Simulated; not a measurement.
# Ga3Sb: convergence and cost, part 2 of 2

Aim, for Ga3Sb: test the occupation rule and width.

DFT PBEsol, scalar-relativistic, plane waves, PAW. Earlier steps stand in the parts before.

### 10 Occupation rule and width set to cold 0.05 eV

input.yaml reads:

```yaml
crystal:
  lattice:
    - [-2.158799, 2.158799, 4.760484]
    - [2.158799, -2.158799, 4.760484]
    - [2.158799, 2.158799, -4.760484]
  atoms:
    - { symbol: Ga, position: [0.75, 0.25, 0.5] }
    - { symbol: Ga, position: [0.25, 0.75, 0.5] }
    - { symbol: Ga, position: [0.5, 0.5, 0.0] }
    - { symbol: Sb, position: [0.0, 0.0, 0.0] }
basis:
  ecutwfc: 420
kpoints:
  mp_grid: { grid: [14, 14, 14] }
hamiltonian:
  xc: pbesol
scf:
  occupations: { method: cold, width: 0.05 }
output:
  forces: true
  stress: true
  eigenvalues: true
```

Command:

```sh
dft run input.yaml --threads 1 --pin off --max-ram 2560MiB --backend cpu --events-out ev --progress --plain --runs-dir out
```

Output, cut to the lines that bear on the results:

```text
Warning: RAYON_NUM_THREADS=1 ignored (pool sized by the plan → 1); use --threads N
[...]
Pseudopotentials: kind: paw
Pseudopotential: Ga, paw, valence charge 13, recommended cutoff 420 eV (normal), Ga.paw
Pseudopotential: Sb, paw, valence charge 15, recommended cutoff 420 eV (normal), Sb.paw
Functional definition: PBEsol
[...]
Crystal: 4 atoms, lattice volume = 88.743 Å³
Basis set: ecut = 420 eV, 1743 PW (Γ), exchange–correlation on 80×80×80 points (8 copies of the dense FFT grid, shifted against one another)
Bands: 33, of which v1, the nominal top of the filled ones, is band 27 counted from 1 (26 counted from 0)
Symmetry: 16 space group operations
Space group: I4/mmm (ITA 139), of the structure as read, at distance tolerance 4.5e-5 Å
k-points: 244 of 2744
[...]
SCF converged after 8 iterations
Stability not checked: this state was not tested for a lower state beside it, because cold or Methfessel-Paxton smearing, or corrected tetrahedra, fill the levels in a way that the test cannot read (fill_not_monotonic; see scf.lower_state_search)
Free energy (F): -17637.298783 eV
[...]
E sigma→0 (E₀):  -17637.298848 eV
Entropy (-TS):   0.000196 eV (0.049 meV/atom)
Fermi energy:    9.359924 eV
[...]
--- Forces (eV/Å), atoms counted from 1 ---
  atom   1  Ga     0.00000000     0.00000000     0.00000000
  atom   2  Ga     0.00000000    -0.00000000     0.00000000
  atom   3  Ga     0.00000000     0.00000000     0.00000000
  atom   4  Sb    -0.00000000     0.00000000    -0.00000000
[...]
--- Stress (GPa, compression-positive) ---
       -3.317318       0.000000       0.000000
        0.000000      -3.317318       0.000000
       -0.000000      -0.000000      -3.840527
  P = ⅓ Tr σ = -3.4917 GPa (-34.917 kbar)
--- Band table (eV; the first three rows and the last of 244) ---
[...]
```

Wall time 85 s (1 thread of Intel Xeon at 2.50GHz (Skylake/Cascade Lake), shared host); peak memory 0.77 GiB.

Result: -4409.3247 eV/atom at zero smearing, pressure -3.49 GPa and no gap on the mesh.

### 11 Occupation rule and width: cold 0.1 eV

input.yaml, as its differences from that of step 10:

```diff
@@ -17,3 +17,3 @@
 scf:
-  occupations: { method: cold, width: 0.05 }
+  occupations: { method: cold, width: 0.1 }
 output:
```

Command:

```sh
dft run input.yaml --threads 1 --pin off --max-ram 2560MiB --backend cpu --events-out ev --progress --plain --runs-dir out
```

Output, cut to the lines that bear on the results:

```text
[...]
SCF converged after 8 iterations
Stability not checked: this state was not tested for a lower state beside it, because cold or Methfessel-Paxton smearing, or corrected tetrahedra, fill the levels in a way that the test cannot read (fill_not_monotonic; see scf.lower_state_search)
Free energy (F): -17637.298987 eV
[...]
E sigma→0 (E₀):  -17637.298790 eV
Entropy (-TS):   -0.000593 eV (-0.148 meV/atom)
Fermi energy:    9.362720 eV
[...]
--- Forces (eV/Å), atoms counted from 1 ---
  atom   1  Ga     0.00000000     0.00000000     0.00000000
  atom   2  Ga    -0.00000000     0.00000000     0.00000000
  atom   3  Ga    -0.00000000     0.00000000     0.00000000
  atom   4  Sb    -0.00000000     0.00000000     0.00000000
[...]
--- Stress (GPa, compression-positive) ---
       -3.315343       0.000000       0.000000
        0.000000      -3.315343       0.000000
       -0.000000      -0.000000      -3.808076
  P = ⅓ Tr σ = -3.4796 GPa (-34.796 kbar)
--- Band table (eV; the first three rows and the last of 244) ---
[...]
```

Wall time 82 s (1 thread of Intel Xeon at 2.50GHz (Skylake/Cascade Lake), shared host); peak memory 0.77 GiB.

Result: -4409.3247 eV/atom at zero smearing, pressure -3.48 GPa and no gap on the mesh.

### 12 Occupation rule and width set to cold 0.3 eV

input.yaml, as its differences from that of step 11:

```diff
@@ -17,3 +17,3 @@
 scf:
-  occupations: { method: cold, width: 0.1 }
+  occupations: { method: cold, width: 0.3 }
 output:
```

Command:

```sh
dft run input.yaml --threads 1 --pin off --max-ram 2560MiB --backend cpu --events-out ev --progress --plain --runs-dir out
```

Output, cut to the lines that bear on the results:

```text
Warning: RAYON_NUM_THREADS=1 ignored (pool sized by the plan → 1); use --threads N
[...]
[... 4 set-up lines as earlier in the session ...]
[...]
Crystal: 4 atoms, lattice volume = 88.743 Å³
Basis set: ecut = 420 eV, 1743 PW (Γ), exchange–correlation on 80×80×80 points (8 copies of the dense FFT grid, shifted against one another)
Bands: 33, of which v1, the nominal top of the filled ones, is band 27 counted from 1 (26 counted from 0)
[... 2 set-up lines as earlier in the session ...]
k-points: 244 of 2744
[...]
SCF iter   1: F=—  HF=-17637.303424 eV  |F-HF|=—  |Δ(HF+E_count)|=         —  Δρ=1.91e-3  dr2=2.82e-3  ethr=1.77e-3  ⟨swp⟩=6.1  Hψ=30646  notcnv=0
[...]
SCF converged after 8 iterations
Stability not checked: this state was not tested for a lower state beside it, because cold or Methfessel-Paxton smearing, or corrected tetrahedra, fill the levels in a way that the test cannot read (fill_not_monotonic; see scf.lower_state_search)
Free energy (F): -17637.299422 eV
[...]
E sigma→0 (E₀):  -17637.299581 eV
Entropy (-TS):   0.000475 eV (0.119 meV/atom)
Fermi energy:    9.351138 eV
[...]
--- Forces (eV/Å), atoms counted from 1 ---
  atom   1  Ga    -0.00000000    -0.00000000     0.00000000
  atom   2  Ga     0.00000000     0.00000000     0.00000000
  atom   3  Ga    -0.00000000     0.00000000    -0.00000000
  atom   4  Sb    -0.00000000     0.00000000     0.00000000
[...]
--- Stress (GPa, compression-positive) ---
       -3.312515      -0.000000      -0.000000
       -0.000000      -3.312515      -0.000000
        0.000000       0.000000      -3.690648
  P = ⅓ Tr σ = -3.4386 GPa (-34.386 kbar)
--- Band table (eV; the first three rows and the last of 244) ---
[...]
```

It took 70 s on 1 thread of Intel Xeon at 2.50GHz (Skylake/Cascade Lake), shared host; peak memory 0.77 GiB.

Result: -4409.3249 eV/atom at zero smearing, pressure -3.44 GPa and no gap on the mesh.

### 13 Occupation rule and width set to cold 0.5 eV

input.yaml, as its differences from that of step 12:

```diff
@@ -17,3 +17,3 @@
 scf:
-  occupations: { method: cold, width: 0.3 }
+  occupations: { method: cold, width: 0.5 }
 output:
```

Command:

```sh
dft run input.yaml --threads 1 --pin off --max-ram 2560MiB --backend cpu --events-out ev --progress --plain --runs-dir out
```

Output, cut to the lines that bear on the results:

```text
Warning: RAYON_NUM_THREADS=1 ignored (pool sized by the plan → 1); use --threads N
[...]
[... 4 set-up lines as earlier in the session ...]
[...]
Crystal: 4 atoms, lattice volume = 88.743 Å³
Basis set: ecut = 420 eV, 1743 PW (Γ), exchange–correlation on 80×80×80 points (8 copies of the dense FFT grid, shifted against one another)
Bands: 33, of which v1, the nominal top of the filled ones, is band 27 counted from 1 (26 counted from 0)
[... 2 set-up lines as earlier in the session ...]
k-points: 244 of 2744
[...]
SCF iter   1: F=—  HF=-17637.302869 eV  |F-HF|=—  |Δ(HF+E_count)|=         —  Δρ=1.90e-3  dr2=2.68e-3  ethr=1.77e-3  ⟨swp⟩=5.8  Hψ=29982  notcnv=0
[...]
SCF converged after 7 iterations
Stability not checked: this state was not tested for a lower state beside it, because cold or Methfessel-Paxton smearing, or corrected tetrahedra, fill the levels in a way that the test cannot read (fill_not_monotonic; see scf.lower_state_search)
Free energy (F): -17637.298928 eV
[...]
E sigma→0 (E₀):  -17637.299334 eV
Entropy (-TS):   0.001220 eV (0.305 meV/atom)
Fermi energy:    9.349439 eV
[...]
--- Forces (eV/Å), atoms counted from 1 ---
  atom   1  Ga    -0.00000000     0.00000000     0.00000000
  atom   2  Ga     0.00000000     0.00000000     0.00000000
  atom   3  Ga     0.00000000     0.00000000    -0.00000000
  atom   4  Sb     0.00000000     0.00000000     0.00000000
[...]
--- Stress (GPa, compression-positive) ---
       -3.298209       0.000000       0.000000
        0.000000      -3.298209       0.000000
        0.000000      -0.000000      -3.580422
  P = ⅓ Tr σ = -3.3923 GPa (-33.923 kbar)
--- Band table (eV; the first three rows and the last of 244) ---
[...]
```

Run time: 72 s. Hardware: 1 thread of Intel Xeon at 2.50GHz (Skylake/Cascade Lake), shared host; peak memory 0.77 GiB.

This run gives -4409.3248 eV/atom at zero smearing, pressure -3.39 GPa and no gap on the mesh.

### 14 Occupation rule and width: tetrahedron

input.yaml, as its differences from that of step 13:

```diff
@@ -17,3 +17,3 @@
 scf:
-  occupations: { method: cold, width: 0.5 }
+  occupations: { method: tetrahedron }
 output:
```

Command:

```sh
dft run input.yaml --threads 1 --pin off --max-ram 2560MiB --backend cpu --events-out ev --progress --plain --runs-dir out
```

Output, cut to the lines that bear on the results:

```text
Warning: output.forces, output.stress, relax.cell or npt_langevin: where a Kohn–Sham band that disperses or a degenerate level is filled in part under the method tetrahedron, the forces or the stress that this run publishes need not agree with its energy (scf.occupations.method in the [...]
Warning: RAYON_NUM_THREADS=1 ignored (pool sized by the plan → 1); use --threads N
[...]
[... 4 set-up lines as earlier in the session ...]
[...]
Crystal: 4 atoms, lattice volume = 88.743 Å³
Basis set: ecut = 420 eV, 1743 PW (Γ), exchange–correlation on 80×80×80 points (8 copies of the dense FFT grid, shifted against one another)
Bands: 33, of which v1, the nominal top of the filled ones, is band 27 counted from 1 (26 counted from 0)
[... 2 set-up lines as earlier in the session ...]
[...]
SCF iter   8: F=-17637.299831 eV  HF=-17637.299831 eV  |F-HF|=9.31e-10  |Δ(HF+E_count)|=   4.21e-8  Δρ=3.02e-6  dr2=5.78e-9  ethr=1.85e-10  ⟨swp⟩=6.1  Hψ=32931  notcnv=0
[...]
SCF converged after 8 iterations
Stability not checked: this state was not tested for a lower state beside it, because cold or Methfessel-Paxton smearing, or corrected tetrahedra, fill the levels in a way that the test cannot read (fill_not_monotonic; see scf.lower_state_search)
Free energy (F): -17637.299831 eV
[...]
E sigma→0 (E₀):  -17637.299831 eV
Entropy (-TS):   -0.000002 eV (-0.001 meV/atom)
Fermi energy:    9.333087 eV
[...]
--- Forces (eV/Å), atoms counted from 1 ---
  atom   1  Ga     0.00000000    -0.00000000     0.00000000
  atom   2  Ga    -0.00000000    -0.00000000     0.00000000
  atom   3  Ga     0.00000000     0.00000000    -0.00000000
  atom   4  Sb    -0.00000000     0.00000000    -0.00000000
[...]
--- Stress (GPa, compression-positive) ---
       -3.283972       0.000000       0.000000
        0.000000      -3.283972      -0.000000
        0.000000      -0.000000      -3.606443
  P = ⅓ Tr σ = -3.3915 GPa (-33.915 kbar)
--- Band table (eV; the first three rows and the last of 244) ---
[...]
```

Run time: 86 s. Hardware: 1 thread of Intel Xeon at 2.50GHz (Skylake/Cascade Lake), shared host; peak memory 0.76 GiB.

Result: -4409.3250 eV/atom at zero smearing, pressure -3.39 GPa and no gap on the mesh. The log warns that forces and stress under tetrahedra may miss the energy's slope.

### 15 Summary: the occupation rule and width

Energies are per atom, extrapolated to zero smearing, and count from the base run (14×14×14 mesh through Γ, Gaussian smearing of 0.1 eV). Pressure is positive in compression.

| rule, width (eV) | ΔE (meV/atom) | ΔF, free energy (meV/atom) | pressure (GPa) | SCF cycles | CPU time |
| --- | --- | --- | --- | --- | --- |
| Gaussian 0.1 | 0.00 | 0.00 | -3.47 | 8 | 99 s |
| Gaussian 0.05 | -0.04 | 0.87 | -3.49 | 8 | 77 s |
| Gaussian 0.2 | -0.02 | -3.53 | -3.42 | 8 | 78 s |
| Fermi–Dirac 0.05 | 0.00 | -0.76 | -3.46 | 8 | 79 s |
| Fermi–Dirac 0.5 | 0.86 | -188 | -2.51 | 8 | 81 s |
| Methfessel–Paxton 0.01 | -0.10 | 1.08 | -3.48 | 7 | 77 s |
| Methfessel–Paxton 0.3 | -0.02 | 1.11 | -3.45 | 8 | 87 s |
| cold 0.02 | -0.10 | 1.09 | -3.48 | 7 | 81 s |
| cold 0.05 | -0.04 | 1.15 | -3.49 | 8 | 85 s |
| cold 0.1 | -0.03 | 1.10 | -3.48 | 8 | 82 s |
| cold 0.3 | -0.23 | 0.99 | -3.44 | 8 | 70 s |
| cold 0.5 | -0.16 | 1.11 | -3.39 | 7 | 72 s |
| tetrahedron | -0.29 | 0.89 | -3.39 | 8 | 86 s |

CPU times come from a shared host, so they are rough.

### 16 What came out

The summary covers parts 1 to 2.

| quantity | value |
| --- | --- |
| largest energy shift, occupation rule and width | 0.86 meV/atom at Fermi–Dirac 0.5 |

Smearing shifts the free energy by as much as 188 meV/atom (Fermi–Dirac 0.5); extrapolating to zero width leaves 0.86 at most. For the widths that shift F most, the extrapolation takes out most of the shift. In a metal, forces and stress under tetrahedra need not match the slope of their energy. Spin-orbit coupling is left out for Sb.
